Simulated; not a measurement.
# AlH4NSeSi: one molecule under many settings

Aim: run AlH4NSeSi under a spread of inputs, and see what each costs and gives.

Program: an electronic-structure code, Gaussian basis. Level of theory: the settings change from run to run. These are calculated values, not measurements.

### 1 The relaxed structure

The structure was relaxed beforehand with PBE0-D4 in a triple-zeta def2 set.

SMILES `[SeH][SiH]1[NH][AlH]1`, 8 atoms, charge 0, spin multiplicity 1.

Atoms are counted from 1 here; the program's logs count them from 0.

Bond lengths: Se1–Si2 2.290 Å, Se1–H5 1.468 Å, Si2–N3 1.753 Å, Si2–Al4 2.298 Å, Si2–H6 1.490 Å, N3–Al4 1.778 Å, N3–H7 1.010 Å, Al4–H8 1.578 Å. Angles: Si2–Se1–H5 94.0°, Se1–Si2–N3 117.5°, Se1–Si2–Al4 125.7°, Se1–Si2–H6 104.2°, N3–Si2–Al4 49.9°, N3–Si2–H6 115.8°, Al4–Si2–H6 129.5°, Si2–N3–Al4 81.2°, Si2–N3–H7 130.6°, Al4–N3–H7 148.1°, Si2–Al4–N3 48.9°, Si2–Al4–H8 174.4°, N3–Al4–H8 136.5°.

### 2 wPBEh/aug-pcseg-2

This run has density fitting with cc-pVTZ-jkfit, a grid of angular degree 11.

Input file in.yaml:

```yaml
crystal:
  periodic: [false, false, false]
  atoms:
    - {symbol: Se, position_ang: [-2.326620, 0.454152, 0.673546]}
    - {symbol: Si, position_ang: [-0.282719, 0.434136, -0.358232]}
    - {symbol: N, position_ang: [1.037467, -0.362767, 0.476450]}
    - {symbol: Al, position_ang: [0.913714, -1.443116, -0.930493]}
    - {symbol: H, position_ang: [-2.318771, 1.906480, 0.890709]}
    - {symbol: H, position_ang: [-0.047946, 1.857268, -0.730429]}
    - {symbol: H, position_ang: [1.487720, -0.145204, 1.353696]}
    - {symbol: H, position_ang: [1.629254, -2.758049, -1.431047]}
basis:
  gaussian: {orbitals: aug-pcseg-2, fitting: {mean_field: cc-pVTZ-jkfit}, final_grid: {core_spheres: 5, valence_spheres: 4, degree: 11}}
hamiltonian: {xc: {name: wPBEh}}
output: {forces: true}
```

On the command line:

```bash
> dft run in.yaml --threads 4 --pin off --events-out ev --progress --plain --max-ram 10444MiB
```

The log of the run, cut to the lines that bear on the results:

```text
Functional definition: wPBEh
  name "wPBEh"
  cite "Heyd, Scuseria & Ernzerhof, J. Chem. Phys. 118, 8207 (2003) doi:10.1063/1.1564060"
  cite "Krukau, Vydrov, Izmaylov & Scuseria, J. Chem. Phys. 125, 224106 (2006) doi:10.1063/1.2404663"
  cite "Heyd & Scuseria, J. Chem. Phys. 120, 7274 (2004) doi:10.1063/1.1668634"
  cite "Ernzerhof & Perdew, J. Chem. Phys. 109, 3313 (1998) doi:10.1063/1.476928"
  cite "Perdew, Burke & Ernzerhof, Phys. Rev. Lett. 77, 3865 (1996) doi:10.1103/PhysRevLett.77.3865"
  parent pbe
[...]
648 factors; integrals over basis functions are off by at most 8.3e-1 eV
648 factors; integrals over basis functions are off by at most 1.1e-4 eV
[...]
mean field -81367.43560104 eV, -2990.1981055095 hartree, gradient 1.9e-5 eV, S^2 0.000000; 0 other end points of the search recorded, 0 dependent functions left out
[...]
reference -81367.43569472 eV, -2990.1981089520 hartree; 36, 36 occupied and 261, 261 virtual orbitals, 648 factors
Total energy: -81367.43569472 eV, -2990.1981089520 hartree
Atom 0 at    -2.326620     0.454152     0.673546 Å, force    -0.112988    -0.025405     0.080294 eV/Å
Atom 1 at    -0.282719     0.434136    -0.358232 Å, force     0.033469     0.145436    -0.070116 eV/Å
Atom 2 at     1.037467    -0.362767     0.476450 Å, force     0.041920    -0.096710     0.133369 eV/Å
Atom 3 at     0.913714    -1.443116    -0.930493 Å, force     0.052597    -0.087576    -0.069455 eV/Å
Atom 4 at    -2.318771     1.906480     0.890709 Å, force     0.017116    -0.002346    -0.017076 eV/Å
Atom 5 at    -0.047946     1.857268    -0.730429 Å, force     0.008421    -0.002819     0.001769 eV/Å
Atom 6 at     1.487720    -0.145204     1.353696 Å, force    -0.031844     0.051920    -0.068634 eV/Å
Atom 7 at     1.629254    -2.758049    -1.431047 Å, force    -0.008691     0.017500     0.009848 eV/Å
Dipole moment:     0.374966    -0.090806    -0.034506 e Å
```

Wall time 3.9 s (4 threads of Arm Neoverse V2, shared host); peak memory 0.98 GiB.

Largest force 0.170 eV/Å, dipole 1.86 D.

### 3 PBE0-DH/6-31G

This run has atoms shaken by 0.15 Å, relativity set to none.

Input file in.yaml:

```yaml
crystal:
  periodic: [false, false, false]
  atoms:
    - {symbol: Se, position_ang: [-2.401048, 0.510220, 0.650872]}
    - {symbol: Si, position_ang: [-0.134054, 0.575812, -0.100140]}
    - {symbol: N, position_ang: [1.010431, -0.226146, 0.278690]}
    - {symbol: Al, position_ang: [0.831452, -1.284634, -0.767066]}
    - {symbol: H, position_ang: [-2.582413, 1.992638, 0.776216]}
    - {symbol: H, position_ang: [-0.185824, 1.639440, -0.818544]}
    - {symbol: H, position_ang: [1.826417, -0.232911, 1.264796]}
    - {symbol: H, position_ang: [1.752544, -2.749137, -1.358332]}
basis:
  gaussian: {orbitals: 6-31G}
hamiltonian: {xc: {name: PBE0-DH}, pseudopotentials: {relativity: none}}
output: {forces: true}
```

The command is unchanged.

The log of the run, cut to the lines that bear on the results:

```text
Functional definition: PBE0-DH
  name "PBE0-DH"
  cite "Brémond & Adamo, J. Chem. Phys. 135, 024106 (2011) doi:10.1063/1.3604569"
  cite "Perdew, Burke & Ernzerhof, Phys. Rev. Lett. 77, 3865 (1996) doi:10.1103/PhysRevLett.77.3865"
[...]
795 factors; integrals over basis functions are off by at most 4.1e-4 eV
[...]
mean field -81337.83550609 eV, -2989.1103220836 hartree, gradient 3.5e-6 eV, S^2 0.000000; 0 other end points of the search recorded, 0 dependent functions left out
20 core orbitals not correlated: weight in the atoms' cores, before any rotation towards them, 1.000 or more for the frozen orbitals, at most 0.000 for the correlated occupied ones
reference -81337.83552834 eV, -2989.1103229015 hartree; 16, 16 occupied and 36, 36 virtual orbitals, 795 factors
second order -13.20478052 eV of doubles, -0.00000000 eV of singles
[...]
Total energy: -81339.48612591 eV, -2989.1709812432 hartree
Atom 0 at    -2.401048     0.510220     0.650872 Å, force     0.391468     0.333952     0.386700 eV/Å
Atom 1 at    -0.134054     0.575812    -0.100140 Å, force   -15.621840     5.332446    -2.739302 eV/Å
Atom 2 at     1.010431    -0.226146     0.278690 Å, force    19.480366    -0.116376    19.892139 eV/Å
Atom 3 at     0.831452    -1.284634    -0.767066 Å, force    -0.421437   -12.947672   -11.901596 eV/Å
Atom 4 at    -2.582413     1.992638     0.776216 Å, force     0.046795    -0.299149     0.073227 eV/Å
Atom 5 at    -0.185824     1.639440    -0.818544 Å, force     0.337524     5.435382    -2.759385 eV/Å
Atom 6 at     1.826417    -0.232911     1.264796 Å, force    -3.255731     0.684900    -3.783997 eV/Å
Atom 7 at     1.752544    -2.749137    -1.358332 Å, force    -0.957146     1.576517     0.832215 eV/Å
Dipole moment:     0.641656     0.183765     0.203190 e Å
```

Wall time 2.1 s (4 threads of Arm Neoverse V2, shared host).

Largest force 27.842 eV/Å, dipole 3.35 D.

### 4 HSE06/def2-mTZVPP

This run has unrestricted orbitals, high accuracy, the search for lower states set to full.

Input file in.yaml:

```yaml
crystal:
  periodic: [false, false, false]
  atoms:
    - {symbol: Se, position_ang: [-2.326620, 0.454152, 0.673546]}
    - {symbol: Si, position_ang: [-0.282719, 0.434136, -0.358232]}
    - {symbol: N, position_ang: [1.037467, -0.362767, 0.476450]}
    - {symbol: Al, position_ang: [0.913714, -1.443116, -0.930493]}
    - {symbol: H, position_ang: [-2.318771, 1.906480, 0.890709]}
    - {symbol: H, position_ang: [-0.047946, 1.857268, -0.730429]}
    - {symbol: H, position_ang: [1.487720, -0.145204, 1.353696]}
    - {symbol: H, position_ang: [1.629254, -2.758049, -1.431047]}
basis:
  gaussian: {orbitals: def2-mTZVPP}
magnetization: {spin_polarized: true, initial_magnetization: 0}
hamiltonian: {xc: {name: HSE06}}
accuracy: high
scf: {lower_state_search: full}
```

The command is unchanged.

The log of the run, cut to the lines that bear on the results:

```text
Functional definition: HSE06
  name "HSE06"
  cite "Heyd, Scuseria & Ernzerhof, J. Chem. Phys. 118, 8207 (2003) doi:10.1063/1.1564060"
  cite "Krukau, Vydrov, Izmaylov & Scuseria, J. Chem. Phys. 125, 224106 (2006) doi:10.1063/1.2404663"
  cite "Heyd & Scuseria, J. Chem. Phys. 120, 7274 (2004) doi:10.1063/1.1668634"
  cite "Ernzerhof & Perdew, J. Chem. Phys. 109, 3313 (1998) doi:10.1063/1.476928"
  cite "Perdew, Burke & Ernzerhof, Phys. Rev. Lett. 77, 3865 (1996) doi:10.1103/PhysRevLett.77.3865"
  parent pbe
[...]
  # The whole range is PBE's own exchange, as in plane waves. The composition of these papers is wPBEh.
[...]
2496 factors; integrals over basis functions are off by at most 1.4e-8 eV
114 factors; integrals over basis functions are off by at most 2.0e-9 eV
[...]
mean field -81364.64954248 eV, -2990.0957197460 hartree, gradient 2.2e-9 eV, S^2 0.000000; 0 other end points of the search recorded, 0 dependent functions left out
reference -81364.64954663 eV, -2990.0957198983 hartree; 36, 36 occupied and 93, 93 virtual orbitals, 2496 factors
Total energy: -81364.64954663 eV, -2990.0957198983 hartree
```

It took 6.5 s on 4 threads of Arm Neoverse V2, shared host; peak memory 0.87 GiB.

⟨S²⟩ 0.000.

### 5 wB97/def2-TZVP

Set apart from the defaults: charge +1, multiplicity 2, finite nuclei, a point charge of -1.00 e beside it.

in.yaml: that of step 4 with these lines changed.

```diff
@@ -12,6 +12,5 @@
 basis:
-  gaussian: {orbitals: def2-mTZVPP}
-magnetization: {spin_polarized: true, initial_magnetization: 0}
-hamiltonian: {xc: {name: HSE06}}
-accuracy: high
-scf: {lower_state_search: full}
+  gaussian: {orbitals: def2-TZVP, nuclear_model: gaussian, point_charges: [{charge: -1.00, position_ang: [5.055, -0.695, 0.914]}]}
+total_charge: 1
+magnetization: {spin_polarized: true, initial_magnetization: 1}
+hamiltonian: {xc: {name: wB97}}
```

Same command.

The log of the run, cut to the lines that bear on the results:

```text
Functional definition: wB97
  name "wB97"
  cite "Chai & Head-Gordon, J. Chem. Phys. 128, 084106 (2008) doi:10.1063/1.2834918"
  cite "Becke, J. Chem. Phys. 107, 8554 (1997) doi:10.1063/1.475007"
[...]
  # The coefficients of nought are those of the uniform gas.
[...]
      + integral(e_c_pw_opposite_spin*poly(b97_u_opposite, 1, cos1, cos2, cos3, cos4))
1229 factors; their error is unknown
413 factors; integrals over basis functions are off by at most 3.2e-5 eV
[...]
mean field -81378.63096083 eV, -2990.6095273932 hartree, gradient 5.7e-5 eV, S^2 0.760151; 4 other end points of the search recorded, 0 dependent functions left out
reference -81378.63094912 eV, -2990.6095269630 hartree; 36, 35 occupied and 141, 142 virtual orbitals, 1229 factors
Total energy: -81378.63094912 eV, -2990.6095269630 hartree
```

It took 21 s on 4 threads of Arm Neoverse V2, shared host; peak memory 0.8 GiB.

⟨S²⟩ 0.760.

### 6 RPBE/def2-TZVPP

This run has D3(BJ) with three-body dispersion.

in.yaml: that of step 5 with these lines changed.

```diff
@@ -12,5 +12,4 @@
 basis:
-  gaussian: {orbitals: def2-TZVP, nuclear_model: gaussian, point_charges: [{charge: -1.00, position_ang: [5.055, -0.695, 0.914]}]}
-total_charge: 1
-magnetization: {spin_polarized: true, initial_magnetization: 1}
-hamiltonian: {xc: {name: wB97}}
+  gaussian: {orbitals: def2-TZVPP}
+hamiltonian: {xc: {name: RPBE}, dispersion: d3bjatm}
+output: {forces: true}
```

Same command.

The log of the run, cut to the lines that bear on the results:

```text
Functional definition: RPBE
  name "RPBE"
  cite "Hammer, Hansen & Nørskov, Phys. Rev. B 59, 7413 (1999) doi:10.1103/PhysRevB.59.7413"
  cite "Perdew, Burke & Ernzerhof, Phys. Rev. Lett. 77, 3865 (1996) doi:10.1103/PhysRevLett.77.3865"
[...]
1335 factors; their error is unknown
[...]
mean field -81376.37475429 eV, -2990.5266133321 hartree, gradient 1.9e-5 eV, S^2 0.000000; 0 other end points of the search recorded, 0 dependent functions left out
[...]
reference -81376.37479891 eV, -2990.5266149718 hartree; 36, 36 occupied and 183, 183 virtual orbitals, 1335 factors
Total energy: -81377.92463411 eV, -2990.5835703651 hartree
Atom 0 at    -2.326620     0.454152     0.673546 Å, force    -0.080931    -0.306666     0.008013 eV/Å
Atom 1 at    -0.282719     0.434136    -0.358232 Å, force    -0.332506     0.132331    -0.191600 eV/Å
Atom 2 at     1.037467    -0.362767     0.476450 Å, force     0.233007    -0.049647     0.256891 eV/Å
Atom 3 at     0.913714    -1.443116    -0.930493 Å, force    -0.103854    -0.152371    -0.313585 eV/Å
Atom 4 at    -2.318771     1.906480     0.890709 Å, force     0.026039     0.276387     0.024317 eV/Å
Atom 5 at    -0.047946     1.857268    -0.730429 Å, force     0.023828     0.177726    -0.037604 eV/Å
Atom 6 at     1.487720    -0.145204     1.353696 Å, force     0.139937     0.084961     0.295245 eV/Å
Atom 7 at     1.629254    -2.758049    -1.431047 Å, force     0.094480    -0.162721    -0.041677 eV/Å
Dipole moment:     0.353436    -0.069825     0.011615 e Å
```

It took 1.8 s on 4 threads of Arm Neoverse V2, shared host; peak memory 0.29 GiB.

Largest force 0.406 eV/Å, dipole 1.73 D.

### 7 RPA/def2-mTZVP

This run has multiplicity 3, high accuracy.

in.yaml: that of step 6 with these lines changed.

```diff
@@ -12,4 +12,6 @@
 basis:
-  gaussian: {orbitals: def2-TZVPP}
-hamiltonian: {xc: {name: RPBE}, dispersion: d3bjatm}
-output: {forces: true}
+  gaussian: {orbitals: def2-mTZVP}
+magnetization: {spin_polarized: true, initial_magnetization: 2}
+hamiltonian: {xc: {name: HF}}
+correlation: {method: rpa}
+accuracy: high
```

Same command.

The log of the run, cut to the lines that bear on the results:

```text
Functional definition: HF
  name "HF"
  cite "Fock, Z. Phys. 61, 126 (1930) doi:10.1007/BF01340294"
  parent pbe
[...]
2109 factors; integrals over basis functions are off by at most 9.9e-9 eV
[...]
mean field -81290.97782420 eV, -2987.3883340356 hartree, gradient 6.6e-8 eV, S^2 2.012912; 8 other end points of the search recorded, 0 dependent functions left out
20 core orbitals not correlated: weight in the atoms' cores, before any rotation towards them, 1.000 or more for the frozen orbitals, at most 0.000 for the correlated occupied ones
reference -81290.97782420 eV, -2987.3883340356 hartree; 17, 15 occupied and 74, 76 virtual orbitals, 2109 factors
Total energy: -81306.67398193 eV, -2987.9651571929 hartree
```

Wall time 10 s (4 threads of Arm Neoverse V2, shared host); peak memory 0.7 GiB.

⟨S²⟩ 2.013.

### 8 wB97X-V/aug-cc-pVTZ

Options: the search for lower states set to off.

in.yaml: that of step 7 with these lines changed.

```diff
@@ -12,6 +12,5 @@
 basis:
-  gaussian: {orbitals: def2-mTZVP}
-magnetization: {spin_polarized: true, initial_magnetization: 2}
-hamiltonian: {xc: {name: HF}}
-correlation: {method: rpa}
-accuracy: high
+  gaussian: {orbitals: aug-cc-pVTZ}
+hamiltonian: {xc: {name: wB97X-V}}
+scf: {lower_state_search: off}
+output: {forces: true}
```

The command is unchanged.

The log of the run, cut to the lines that bear on the results:

```text
Functional definition: wB97X-V
  name "wB97X-V"
  cite "Mardirossian & Head-Gordon, Phys. Chem. Chem. Phys. 16, 9904 (2014) doi:10.1039/C3CP54374A"
  cite "Becke, J. Chem. Phys. 107, 8554 (1997) doi:10.1063/1.475007"
  cite "Vydrov & Van Voorhis, J. Chem. Phys. 133, 244103 (2010) doi:10.1063/1.3521275"
[...]
      + integral(e_c_pw_opposite_spin*poly(b97_u_opposite, cos0, cos1)) + vv10(b, c)
[...]
1619 factors; their error is unknown
526 factors; integrals over basis functions are off by at most 3.0e-5 eV
[...]
mean field -81373.69970743 eV, -2990.4283071733 hartree, gradient 4.6e-6 eV, S^2 0.000000; 0 other end points of the search recorded, 0 dependent functions left out
[...]
reference -81373.69970406 eV, -2990.4283070495 hartree; 36, 36 occupied and 261, 261 virtual orbitals, 1619 factors
Total energy: -81373.69970406 eV, -2990.4283070495 hartree
Atom 0 at    -2.326620     0.454152     0.673546 Å, force    -0.019384     0.118598     0.024847 eV/Å
Atom 1 at    -0.282719     0.434136    -0.358232 Å, force    -0.101178     0.048003    -0.173684 eV/Å
Atom 2 at     1.037467    -0.362767     0.476450 Å, force     0.177303     0.017189     0.264047 eV/Å
Atom 3 at     0.913714    -1.443116    -0.930493 Å, force     0.008781    -0.115960    -0.099643 eV/Å
Atom 4 at    -2.318771     1.906480     0.890709 Å, force    -0.008747    -0.104657    -0.002477 eV/Å
Atom 5 at    -0.047946     1.857268    -0.730429 Å, force    -0.011449    -0.011728     0.004643 eV/Å
Atom 6 at     1.487720    -0.145204     1.353696 Å, force    -0.004452    -0.007029    -0.012109 eV/Å
Atom 7 at     1.629254    -2.758049    -1.431047 Å, force    -0.040874     0.055584    -0.005624 eV/Å
Dipole moment:     0.396314    -0.096784    -0.058168 e Å
Checks for a lower state left out: stability, starts, cluster_reference, orbital_swaps, neighbouring_geometries, increment
```

Run time: 11 s. Hardware: 4 threads of Arm Neoverse V2, shared host; peak memory 1.4 GiB.

Largest force 0.319 eV/Å, dipole 1.98 D.

### 9 r2SCAN50/def2-TZVPD

Options: D4 dispersion.

in.yaml: that of step 8 with these lines changed.

```diff
@@ -12,5 +12,4 @@
 basis:
-  gaussian: {orbitals: aug-cc-pVTZ}
-hamiltonian: {xc: {name: wB97X-V}}
-scf: {lower_state_search: off}
+  gaussian: {orbitals: def2-TZVPD}
+hamiltonian: {xc: {name: r2SCAN50}, dispersion: d4}
 output: {forces: true}
```

Launched as before.

The log of the run, cut to the lines that bear on the results:

```text
Functional definition: r2SCAN50
  name "r2SCAN50"
  cite "Bursch, Neugebauer, Ehlert & Grimme, J. Chem. Phys. 156, 134105 (2022) doi:10.1063/5.0086040"
  cite "Furness, Kaplan, Ning, Perdew & Sun, J. Phys. Chem. Lett. 11, 8208 (2020) doi:10.1021/acs.jpclett.0c02405"
  cite "Furness, Kaplan, Ning, Perdew & Sun, J. Phys. Chem. Lett. 11, 9248 (2020) doi:10.1021/acs.jpclett.0c03077"
  parent r2scan
[...]
1515 factors; their error is unknown
[...]
mean field -81377.57300799 eV, -2990.5706483435 hartree, gradient 4.7e-5 eV, S^2 0.000000; 0 other end points of the search recorded, 0 dependent functions left out
[...]
reference -81377.57302004 eV, -2990.5706487864 hartree; 36, 36 occupied and 180, 180 virtual orbitals, 1515 factors
Total energy: -81377.64152740 eV, -2990.5731663853 hartree
Atom 0 at    -2.326620     0.454152     0.673546 Å, force     0.192573     0.333012    -0.049157 eV/Å
Atom 1 at    -0.282719     0.434136    -0.358232 Å, force     0.255970    -0.087610     0.189359 eV/Å
Atom 2 at     1.037467    -0.362767     0.476450 Å, force    -0.152254     0.071742    -0.107651 eV/Å
Atom 3 at     0.913714    -1.443116    -0.930493 Å, force     0.057746     0.169350     0.293378 eV/Å
Atom 4 at    -2.318771     1.906480     0.890709 Å, force    -0.006026    -0.323665    -0.042333 eV/Å
Atom 5 at    -0.047946     1.857268    -0.730429 Å, force    -0.047814    -0.230365     0.063664 eV/Å
Atom 6 at     1.487720    -0.145204     1.353696 Å, force    -0.204189    -0.098213    -0.393721 eV/Å
Atom 7 at     1.629254    -2.758049    -1.431047 Å, force    -0.096005     0.165748     0.046462 eV/Å
Dipole moment:     0.402018    -0.098317    -0.058446 e Å
```

Run time: 6 s. Hardware: 4 threads of Arm Neoverse V2, shared host; peak memory 0.74 GiB.

Largest force 0.454 eV/Å, dipole 2.01 D.

### 10 B97/cc-pVDZ

Options: high accuracy.

in.yaml: that of step 9 with these lines changed.

```diff
@@ -12,4 +12,5 @@
 basis:
-  gaussian: {orbitals: def2-TZVPD}
-hamiltonian: {xc: {name: r2SCAN50}, dispersion: d4}
+  gaussian: {orbitals: cc-pVDZ}
+hamiltonian: {xc: {name: B97}}
+accuracy: high
 output: {forces: true}
```

Same command.

The log of the run, cut to the lines that bear on the results:

```text
Functional definition: B97
  name "B97"
  cite "Becke, J. Chem. Phys. 107, 8554 (1997) doi:10.1063/1.475007"
[...]
      + integral(e_c_pw_opposite_spin*poly(b97_u_opposite, cos0, cos1, cos2))
2177 factors; integrals over basis functions are off by at most 4.6e-9 eV
[...]
mean field -81373.47287636 eV, -2990.4199712854 hartree, gradient 6.4e-8 eV, S^2 0.000000; 0 other end points of the search recorded, 0 dependent functions left out
[...]
reference -81373.47287869 eV, -2990.4199713709 hartree; 36, 36 occupied and 61, 61 virtual orbitals, 2177 factors
Total energy: -81373.47287869 eV, -2990.4199713709 hartree
Atom 0 at    -2.326620     0.454152     0.673546 Å, force    -0.358060    -0.195842     0.146654 eV/Å
Atom 1 at    -0.282719     0.434136    -0.358232 Å, force    -0.567784     0.462495    -0.462920 eV/Å
Atom 2 at     1.037467    -0.362767     0.476450 Å, force     0.528252    -0.079974     0.582829 eV/Å
Atom 3 at     0.913714    -1.443116    -0.930493 Å, force     0.083599    -0.631826    -0.629378 eV/Å
Atom 4 at    -2.318771     1.906480     0.890709 Å, force    -0.019222     0.209855     0.046580 eV/Å
Atom 5 at    -0.047946     1.857268    -0.730429 Å, force     0.061056     0.229359    -0.066030 eV/Å
Atom 6 at     1.487720    -0.145204     1.353696 Å, force     0.213067     0.107577     0.416542 eV/Å
Atom 7 at     1.629254    -2.758049    -1.431047 Å, force     0.059091    -0.101644    -0.034277 eV/Å
Dipole moment:     0.387804    -0.054236    -0.000762 e Å
```

It took 11 s on 4 threads of Arm Neoverse V2, shared host; peak memory 0.68 GiB.

Largest force 0.896 eV/Å, dipole 1.88 D.

### 11 All runs side by side

```
              level  charge  multiplicity               geometry  functions  energy (eV)   time
  wPBEh/aug-pcseg-2       0             1                relaxed        297   -81367.436  3.9 s
      PBE0-DH/6-31G       0             1                 shaken         72   -81339.486  2.1 s
  HSE06/def2-mTZVPP       0             1                relaxed        129   -81364.650  6.5 s
     wB97/def2-TZVP       1             2  relaxed, point charge        177   -81378.631   21 s
    RPBE/def2-TZVPP       0             1                relaxed        219   -81377.925  1.8 s
     RPA/def2-mTZVP       0             3                relaxed        111   -81306.674   10 s
wB97X-V/aug-cc-pVTZ       0             1                relaxed        297   -81373.700   11 s
r2SCAN50/def2-TZVPD       0             1                relaxed        216   -81377.642    6 s
        B97/cc-pVDZ       0             1                relaxed         97   -81373.473   11 s
```

### 12 What came out

| quantity | value |
| --- | --- |
| runs | 9 |
| quickest | RPBE/def2-TZVPP, 1.8 s |
| slowest | wB97/def2-TZVP, 21 s |
| spread of total energies, same state and geometry | 13.3 eV |
| dipole, same state and geometry | 1.73 to 2.01 D |

What this shows: wB97/def2-TZVP took 11 times as long as RPBE/def2-TZVPP. The jobs differ in tasks and options as well as level. The totals spread over 13 eV; they can't be compared across methods or bases. At the PBE0-D4/def2-TZVP geometry and in the same state, runs without warnings or point charges leave forces up to 0.90 eV/Å (B97/cc-pVDZ), against 27.8 eV/Å where the atoms were moved. At that geometry and state the dipole changes by 16 % between the lowest and highest value.
